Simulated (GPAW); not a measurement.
ErIn in GPAW: convergence with density grid spacing (A)

Crystal: ErIn.

```
Er In
1.0
     3.74500    0.00000    0.00000
     0.00000    3.74500    0.00000
     0.00000    0.00000    3.74500
Er In
1 1
Direct
  0.00000 0.00000 0.00000
  0.50000 0.50000 0.50000
```

```yaml
Program: GPAW 26.7.0
Task: convergence study
Functional: LDA
Potentials_or_basis: the program's PAW data sets (release 1.2.1) made for this functional
Cutoff: 800 eV
Basis: pw
Grid_spacing: 0.2 Å
k_mesh: 6 × 6 × 6
Occupations: fermi-dirac, width 0.05 eV
Spin: collinear spin, ferromagnetic start
Starting_moments: "[3.0, 0.0] μB"
```


Hardware: 1 thread of Arm Neoverse V1 (shared host).

| density grid spacing (A) | energy less the tightest run, at zero smearing (meV/atom) | SCF cycles | CPU time (s) | peak memory (GiB) |
| --- | --- | --- | --- | --- |
| 0.24 | refused | - | - | - |
| 0.2 | 0.13 | 23 | 94 | 0.23 |
| 0.17 | 0.00 | 23 | 130 | 0.24 |
| 0.15 | 0.00 | 23 | 120 | 0.25 |
| 0.13 | 0.00 | 23 | 210 | 0.28 |
| 0.11 | 0.00 | 23 | 310 | 0.33 |
| 0.09 | 0.00 | 23 | 470 | 0.43 |

Against the tightest run, the energy stays within 1 meV/atom from 0.2 on. The tightest run that finished is the yardstick and may itself not be fully converged.

Caveat, for the tightest run too: one-centre terms of the f shell are cut off; the magnetic or orbital state may not be the lowest. The state reached can hang on the start; a lower one may exist.
